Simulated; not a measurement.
# KTaO3: response to strain

KTaO3 is deformed so: zz strain of -3 %. What stress and forces result, by LAPW, PAW and all-electron datasets made for the crystal?

Method: DFT LDA, scalar-relativistic.

## Step 1: Starting point

Symmetry: Pm-3m, No. 221, cubic system. The conventional cell has a = 3.988 Å, b = 3.988 Å, c = 3.988 Å, α = 90.00°, β = 90.00°, γ = 90.00°. K (site symmetry m-3m) is surrounded by 12 O at 2.82 Å. Ta (site symmetry m-3m) is surrounded by 6 O at 1.99 Å. O (site symmetry 4/mmm) has 2 Ta at 1.99 Å and 4 K at 2.82 Å as nearest neighbours.

Coordinates:

```cif
data_structure
_symmetry_space_group_name_H-M 'Pm-3m'
_symmetry_Int_Tables_number 221
_cell_length_a 3.9883
_cell_length_b 3.9883
_cell_length_c 3.9883
_cell_angle_alpha 90.000
_cell_angle_beta 90.000
_cell_angle_gamma 90.000
_cell_volume 63.44
loop_
_atom_site_label
_atom_site_type_symbol
_atom_site_symmetry_multiplicity
_atom_site_Wyckoff_symbol
_atom_site_fract_x
_atom_site_fract_y
_atom_site_fract_z
_atom_site_occupancy
K1 K 1 b 0.50000 0.50000 0.50000 1
Ta1 Ta 1 a 0.00000 0.00000 0.00000 1
O1 O 3 d 0.50000 0.00000 0.00000 1
```

The file gives the conventional cell by its symmetry; the runs use the cell typed in the input.

Atoms are numbered in the order of the input: K1, Ta2, O3, O4, O5.

## Step 2: After the deformation

Space group Pm-3m before, P4/mmm after.

## Step 3: Full-potential LAPW

input.yaml

```yaml
crystal:
  lattice:
    - [3.9883, 0.0, 0.0]
    - [0.0, 3.9883, 0.0]
    - [0.0, 0.0, 3.868651]
  atoms:
    - { symbol: K, position: [0.5, 0.5, 0.5] }
    - { symbol: Ta, position: [0.0, 0.0, 0.0] }
    - { symbol: O, position: [0.5, 0.0, 0.0] }
    - { symbol: O, position: [0.0, 0.5, 0.0] }
    - { symbol: O, position: [0.0, 0.0, 0.5] }
kpoints:
  mp_grid: { grid: [5, 5, 5] }
  band_path:
    path:
      - [0.0, 0.0, 0.0]
      - [0.0, 0.5, 0.0]
      - [0.5, 0.5, 0.0]
      - [0.0, 0.0, 0.0]
      - [0.0, 0.0, 0.5]
      - [0.0, 0.5, 0.5]
      - [0.5, 0.5, 0.5]
      - [0.0, 0.0, 0.5]
      - [0.0, 0.5, 0.0]
    npoints: 5
scf:
  occupations: { method: fermi_dirac, width: 0.01 }
hamiltonian:
  xc: lda
  pseudopotentials: { kind: all_electron, lapw: { basis_error: 0.0005 } }
output:
  forces: true
  stress: true
  eigenvalues: true
```

Command:

```sh
$ dft run input.yaml --threads 2 --pin off --max-ram 8192MiB --backend cpu --events-out ev --progress --plain --runs-dir out
```

Output:

```text
LAPW: plane waves up to 11.889 Å⁻¹, error target 5.0e-4 eV per atom; small_component_spin mean_spin; O in spheres of 0.821 Å, 8 of its electrons in bands, Dirac shells []; K in spheres of 1.113 Å, 17 of its electrons in bands, Dirac shells []; Ta in spheres of 1.113 Å, 45 of its electrons in bands, Dirac shells []
Engine: dft
Pseudopotentials: kind: all_electron
Pseudopotential: K, LAPW, valence charge 17, Koelling and Harmon's equation, gaussian nucleus
Pseudopotential: Ta, LAPW, valence charge 45, Koelling and Harmon's equation, gaussian nucleus
Pseudopotential: O, LAPW, valence charge 8, Koelling and Harmon's equation, gaussian nucleus
Functional definition: SPW92
  exchange = slater_x
  correlation = pw_c
Crystal: 5 atoms, lattice volume = 61.537 Å³
Basis set: ecut = 538.5344621969706 eV, 1743 PW (Γ), exchange–correlation at level 2
Bands: 52, of which v1, the nominal top of the filled ones, is band 43 counted from 1 (42 counted from 0)
Symmetry: 16 space group operations
Space group: P4/mmm (ITA 123), of the structure as read, at distance tolerance 3.9e-5 Å
k-points: 18 of 125
Non-local potential: K, projectors of the file, none
Non-local potential: Ta, projectors of the file, none
Non-local potential: O, projectors of the file, none
Initial density: superposition of atomic densities (chi_scale 0.1, normalization cell, long waves kept (reshape's long-wave potential 0.00 eV rms))
Initial wavefunctions: plane waves of lowest kinetic energy (no species holds an atomic orbital)
Functional: x = slater, c = lda
iter 1 solved again at ethr=1.68e-2 eV; its pass at ethr=1.00e-1 eV (dr2=1.44e1 eV) is discarded
SCF iter   1: F=—  HF=-446783.975997 eV  |F-HF|=—  |Δ(HF+E_count)|=         —  Δρ=1.45e-1  dr2=1.44e1  ethr=1.68e-2  ⟨swp⟩=2.1  Hψ=6035  notcnv=0
preconditioner: auto → Resta (q_TF=auto, 2.885 Å⁻¹)  ε∞=3.3  [insulator: Δε(μ)=6.063 eV  Ē_g=22.269 eV  σ=0.010 eV  W_gap=1.00  n_scr=26 (ndim 8)  ℏωp=34.1 eV  f_vac=0.033  D(μ)=0.00/eV (n_scr^D=0)  ε∞_Penn≈3.3]
iter 2 solved again at ethr=3.07e-4 eV; its pass at ethr=1.68e-2 eV (dr2=2.64e-1 eV) is discarded
SCF iter   2: F=—  HF=-446778.595043 eV  |F-HF|=—  |Δ(HF+E_count)|=    5.38e0  Δρ=3.35e-2  dr2=2.64e-1  ethr=3.07e-4  ⟨swp⟩=2.4  Hψ=4804  notcnv=0
SCF iter   3: F=—  HF=-446778.054321 eV  |F-HF|=—  |Δ(HF+E_count)|=   5.41e-1  Δρ=2.79e-2  dr2=5.60e-1  ethr=3.07e-4  ⟨swp⟩=3.0  Hψ=3158  notcnv=0
SCF iter   4: F=—  HF=-446778.008265 eV  |F-HF|=—  |Δ(HF+E_count)|=         —  Δρ=7.37e-3  dr2=4.94e-2  ethr=3.07e-4  ⟨swp⟩=3.0  Hψ=2961  notcnv=0
the basis was enlarged: its passes take 277.1 KiB over the memory plan, 2 of 2 planned eigensolver slots
SCF iter   5: F=—  HF=-446777.911057 eV  |F-HF|=—  |Δ(HF+E_count)|=   9.72e-2  Δρ=6.28e-3  dr2=3.07e-2  ethr=5.74e-5  ⟨swp⟩=3.0  Hψ=2939  notcnv=0
SCF iter   6: F=—  HF=-446777.905598 eV  |F-HF|=—  |Δ(HF+E_count)|=   5.46e-3  Δρ=4.87e-3  dr2=1.93e-2  ethr=3.57e-5  ⟨swp⟩=3.0  Hψ=3010  notcnv=0
SCF iter   7: F=—  HF=-446777.900223 eV  |F-HF|=—  |Δ(HF+E_count)|=   5.38e-3  Δρ=2.08e-3  dr2=3.65e-3  ethr=2.25e-5  ⟨swp⟩=2.0  Hψ=2729  notcnv=0
SCF iter   8: F=—  HF=-446777.899166 eV  |F-HF|=—  |Δ(HF+E_count)|=   1.06e-3  Δρ=6.25e-4  dr2=2.87e-4  ethr=4.24e-6  ⟨swp⟩=2.0  Hψ=2841  notcnv=0
SCF iter   9: F=—  HF=-446777.899023 eV  |F-HF|=—  |Δ(HF+E_count)|=   1.43e-4  Δρ=1.00e-4  dr2=8.10e-6  ethr=3.33e-7  ⟨swp⟩=2.6  Hψ=2704  notcnv=0
SCF iter  10: F=—  HF=-446777.899021 eV  |F-HF|=—  |Δ(HF+E_count)|=   2.04e-6  Δρ=1.96e-5  dr2=2.86e-7  ethr=9.42e-9  ⟨swp⟩=2.0  Hψ=2682  notcnv=0
SCF iter  11: F=—  HF=-446777.899021 eV  |F-HF|=—  |Δ(HF+E_count)|=   6.40e-8  Δρ=1.10e-5  dr2=7.02e-8  ethr=3.33e-10  ⟨swp⟩=3.0  Hψ=2749  notcnv=0
SCF iter  12: F=-446777.899021 eV  HF=-446777.899021 eV  |F-HF|=2.33e-9  |Δ(HF+E_count)|=   4.08e-8  Δρ=2.07e-6  dr2=2.50e-9  ethr=8.16e-11  ⟨swp⟩=2.3  Hψ=2688  notcnv=0
SCF 1 converged in 12 iterations: F = -446777.899021 eV  dr2 = 2.50e-9
NSCF: frozen V_eff on 41 k-points
SCF converged after 12 iterations
Free energy (F): -446777.899021 eV
Harris-Foulkes:  -446777.899021 eV  (|F-HF|=2.33e-9)
Internal energy: -446777.899021 eV  (E = F + TS)
E sigma→0 (E₀):  -446777.899021 eV
Fermi energy:    11.883853 eV
--- Per-component energies (eV) ---
  E_band       = -10828.422731
  E_kinetic    = 496072.684672
  E_xc         = -9902.336002
  E_electrostatic = -932948.247691  (all electrons and nuclei)
  E_smearing   = -0.000000  (= −TS)
  E_closure    = 0.000000  (closes the sum)
  E_atoms      = -446734.753233  (free atoms, spherical and without spin; not in F)
  Σ components = -446777.899021   (vs F -446777.899021, Δ=0.00e0)
  Basis errors (estimates in eV, not in F): energy 1.8e-4 per atom: plane waves 1.6e-4 (1.0e-4 summed), levels above the bands 0.0e0, relativity 1.2e-8, radial functions 1.6e-5, core shells 4.1e-12; eigenvalues (radial functions only) 1.5e-5; not estimated: angular momenta, meshes, grids; target (lapw.basis_error) 5.0e-4; muffin-tin radii O 0.821 Å, K 1.113 Å, Ta 1.113 Å
--- Forces (eV/Å), atoms counted from 1 ---
  atom   1  K      0.00000000    -0.00000000     0.00000000
  atom   2  Ta    -0.00000000    -0.00000000     0.00000000
  atom   3  O     -0.00000000    -0.00000000     0.00000000
  atom   4  O      0.00000000     0.00000000     0.00000000
  atom   5  O      0.00000000     0.00000000     0.00000000
  max |Σ_I F_I| component: 4.76e-30 eV/Å
--- Stress (GPa, compression-positive) ---
       -3.256688       0.000000       0.000000
        0.000000      -3.256688       0.000000
        0.000000       0.000000       9.856584
  P = ⅓ Tr σ = 1.1144 GPa (11.144 kbar)
--- Band table (eV; the first three rows and the last of 18) ---
  k-point 0: bands = ["-521.6982", "-489.1659", "-489.0590", "-489.0590", "-382.6916", "-382.6916", "-382.6801", "-332.7775", "-260.5321", "-260.5321", "-260.5305", "-204.7952", "-204.7862", "-204.7862", "-204.7760", "-204.7636", "-56.3129", "-22.9718", "-22.8990", "-22.8990", "-16.0016", "-8.1170", "-8.1168", "-8.1168", "-8.1072", "-8.1003", "-8.1003", "-8.0990", "-6.5636", "-5.8215", "-5.5971", "0.2121", "0.2121", "0.2674", "8.4048", "8.4048", "8.6066", "9.7079", "9.7079", "9.8848", "10.2890", "10.2890", "10.3289", "12.9804", "13.0290", "13.0290", "17.4005", "17.7964", "18.3793", "18.6133", "18.7584", "22.0243"]
  k-point 1: bands = ["-521.6982", "-489.1659", "-489.0590", "-489.0590", "-382.6916", "-382.6916", "-382.6801", "-332.7775", "-260.5321", "-260.5321", "-260.5305", "-204.7952", "-204.7862", "-204.7862", "-204.7760", "-204.7636", "-56.3126", "-23.0189", "-22.8970", "-22.8970", "-15.9872", "-8.1559", "-8.1165", "-8.1165", "-8.1073", "-8.0992", "-8.0986", "-8.0986", "-6.3095", "-5.6255", "-5.5850", "0.2309", "0.2309", "0.3210", "7.4447", "8.2748", "8.2748", "9.1183", "9.1183", "9.4584", "9.6670", "10.1754", "10.1754", "13.0511", "14.2657", "14.2657", "17.8209", "18.0199", "19.0917", "19.3030", "19.9474", "21.6855"]
  k-point 2: bands = ["-521.6982", "-489.1659", "-489.0590", "-489.0590", "-382.6916", "-382.6916", "-382.6801", "-332.7775", "-260.5321", "-260.5321", "-260.5305", "-204.7952", "-204.7862", "-204.7862", "-204.7760", "-204.7636", "-56.3121", "-23.0935", "-22.8938", "-22.8938", "-15.9640", "-8.1950", "-8.1161", "-8.1161", "-8.1075", "-8.0994", "-8.0957", "-8.0957", "-6.2438", "-5.5654", "-4.8437", "0.2614", "0.2614", "0.4098", "5.3385", "7.9452", "7.9452", "8.6192", "8.6192", "8.8143", "9.3466", "10.0895", "10.0895", "13.1717", "16.0259", "16.0259", "17.8457", "19.2155", "19.9428", "20.2467", "21.1749", "21.9156"]
  k-point 17: bands = ["-521.6982", "-489.1659", "-489.0590", "-489.0590", "-382.6916", "-382.6916", "-382.6801", "-332.7775", "-260.5321", "-260.5321", "-260.5305", "-204.7952", "-204.7862", "-204.7862", "-204.7760", "-204.7636", "-56.3111", "-23.0851", "-22.9721", "-22.9719", "-15.9327", "-8.1932", "-8.1673", "-8.1665", "-8.1077", "-8.0959", "-8.0959", "-8.0951", "-4.8772", "-4.7258", "-4.6718", "-0.0404", "-0.0235", "0.0670", "5.3541", "5.7604", "5.8549", "6.7216", "6.8517", "7.1527", "10.6524", "10.6611", "10.7664", "16.9753", "17.2123", "17.2675", "20.0278", "20.2039", "20.2144", "21.9665", "22.5400", "22.7090"]
```

It took 52 s on 2 threads of Arm Neoverse V1, shared host; peak memory 0.62 GiB.

In short: pressure 1.11 GPa; gap 2.08 eV, indirect from A to Γ.

[end of part 1 of 2]
